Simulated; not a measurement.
## MnNiO2: equation of state with LDA

The system is MnNiO2.

```
Ni Mn O
1.0
     3.09444    0.00000    0.00000
     0.00000    3.09444    0.00000
     0.00000    0.00000    4.37409
Ni Mn O
1 1 2
Cartesian
  0.0000 0.0000 0.0000
  1.5472 1.5472 2.1870
  0.0000 0.0000 2.1870
  1.5472 1.5472 0.0000
```

The cell comes from a database or a generator and needn't be the stable form of this composition.

- Program: an electronic-structure code
- Task: equation of state
- Functional: LDA
- Potentials or basis: built-in PAW
- Cutoff: 420 eV
- Density cutoff: 1680 eV
- k mesh: 9 × 9 × 6
- Occupations: fermi-dirac, width 0.05 eV
- Spin: collinear spin, ferromagnetic start
- Starting moments: [1.0, 4.0, 0.0, 0.0] μB

| Quantity | Value |
| --- | --- |
| Equilibrium volume | outside the volumes run |

Energy against volume, from the lowest point:
```csv
volume (Å³/atom),energy (meV/atom)
9.843,0.00
10.052,25.90
10.262,53.35
10.471,83.38
10.680,115.50
10.890,149.49
11.099,185.10
```

A run of the LDA equation of state behind this (4 atoms in its input) took 1.8 min of wall time on 2 threads of Arm Neoverse V2. The host was shared, and the program was a development build.
